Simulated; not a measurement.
# LuSb: from a guess to a relaxed structure

The task: take a trial cell of LuSb to zero force and stress.

Method: DFT PBE, scalar-relativistic, plane waves, PAW.

**1. The structure to begin with**

It takes space group P-6m2 (No. 187, hexagonal). Conventional cell: a = 3.672 Å, b = 3.672 Å, c = 6.125 Å, α = 90.00°, β = 90.00°, γ = 120.00°. Lu (site symmetry -6m2) is surrounded by 6 Lu at 3.67 Å and 6 Sb at 3.72 Å. Around Sb (site symmetry -6m2) lie 6 Sb at 3.67 Å and 6 Lu at 3.72 Å.

Coordinates:

```cif
data_structure
_symmetry_space_group_name_H-M 'P-6m2'
_symmetry_Int_Tables_number 187
_cell_length_a 3.6718
_cell_length_b 3.6718
_cell_length_c 6.1245
_cell_angle_alpha 90.000
_cell_angle_beta 90.000
_cell_angle_gamma 120.000
_cell_volume 71.51
loop_
_atom_site_label
_atom_site_type_symbol
_atom_site_symmetry_multiplicity
_atom_site_Wyckoff_symbol
_atom_site_fract_x
_atom_site_fract_y
_atom_site_fract_z
_atom_site_occupancy
Lu1 Lu 1 e 0.66667 0.33333 0.00000 1
Sb1 Sb 1 b 0.00000 0.00000 0.50000 1
```

Recipe of the guess: species swapped into a database cell of CaLa (P-6m2, No. 187), with Sb on the Ca sites and Lu on the La sites. The dimensions are guesses.

**2. The guess as it stands, on a coarse mesh**

The input, input.yaml:

```yaml
crystal:
  lattice:
    - [3.67179187, 0.0, 0.0]
    - [-1.83589593, 3.17986503, 0.0]
    - [0.0, 0.0, 6.1245441]
  atoms:
    - { symbol: Lu, position: [0.66666667, 0.33333333, 0.0] }
    - { symbol: Sb, position: [0.0, 0.0, 0.5] }
basis:
  ecutwfc: 420
kpoints:
  mp_grid: { grid: [6, 6, 4] }
hamiltonian:
  xc: pbe
scf:
  occupations: { method: gaussian, width: 0.1 }
  lower_state_search: "off"
output:
  forces: true
  stress: true
  eigenvalues: true
```

Launch:

```console
dft run input.yaml --threads 1 --pin off --max-ram 2560MiB --backend cpu --events-out ev --progress --plain --runs-dir out
```

The program printed, shortened:

```text
Warning: RAYON_NUM_THREADS=1 ignored (pool sized by the plan → 1); use --threads N
[...]
Pseudopotentials: kind: paw
Pseudopotential: Lu, paw, valence charge 25, recommended cutoff 420 eV (normal), Lu.paw
Pseudopotential: Sb, paw, valence charge 15, recommended cutoff 420 eV (normal), Sb.paw
Functional definition: PBE
[...]
Crystal: 2 atoms, lattice volume = 71.509 Å³
Basis set: ecut = 420 eV, 1377 PW (Γ), exchange–correlation on 50×50×90 points (8 copies of the dense FFT grid, shifted against one another)
Bands: 24, of which v1, the nominal top of the filled ones, is band 20 counted from 1 (19 counted from 0)
Symmetry: 12 space group operations
Space group: P-6m2 (ITA 187), of the structure as read, at distance tolerance 4.2e-5 Å
[...]
SCF iter  10: F=-21216.884574 eV  HF=-21216.884574 eV  |F-HF|=3.43e-9  |Δ(HF+E_count)|=   8.59e-8  Δρ=2.63e-6  dr2=4.15e-9  ethr=5.03e-11  ⟨swp⟩=5.8  Hψ=2285  notcnv=0
[...]
SCF converged after 10 iterations
Free energy (F): -21216.884574 eV
[...]
E sigma→0 (E₀):  -21216.877931 eV
Entropy (-TS):   -0.013287 eV (-6.644 meV/atom)
Fermi energy:    9.245075 eV
[...]
--- Forces (eV/Å), atoms counted from 1 ---
  atom   1  Lu     0.00000000    -0.00000000     0.00000000
  atom   2  Sb     0.00000000    -0.00000000     0.00000000
[...]
--- Stress (GPa, compression-positive) ---
       -8.546094      -0.000000       0.000000
       -0.000000      -8.546094       0.000000
        0.000000       0.000000     -11.597740
  P = ⅓ Tr σ = -9.5633 GPa (-95.633 kbar)
--- Band table (eV; the first three rows and the last of 21) ---
[... band rows left out ...]
[...]
```

It took 4.1 s on 1 thread of Arm Neoverse V2, shared host; peak memory 0.34 GiB.

The probe gives pressure -9.6 GPa, largest force 0.00 eV/Å, gap on this mesh none (metal). A cheap, loose relaxation comes first.

(Part 1 of 3 ends here.)
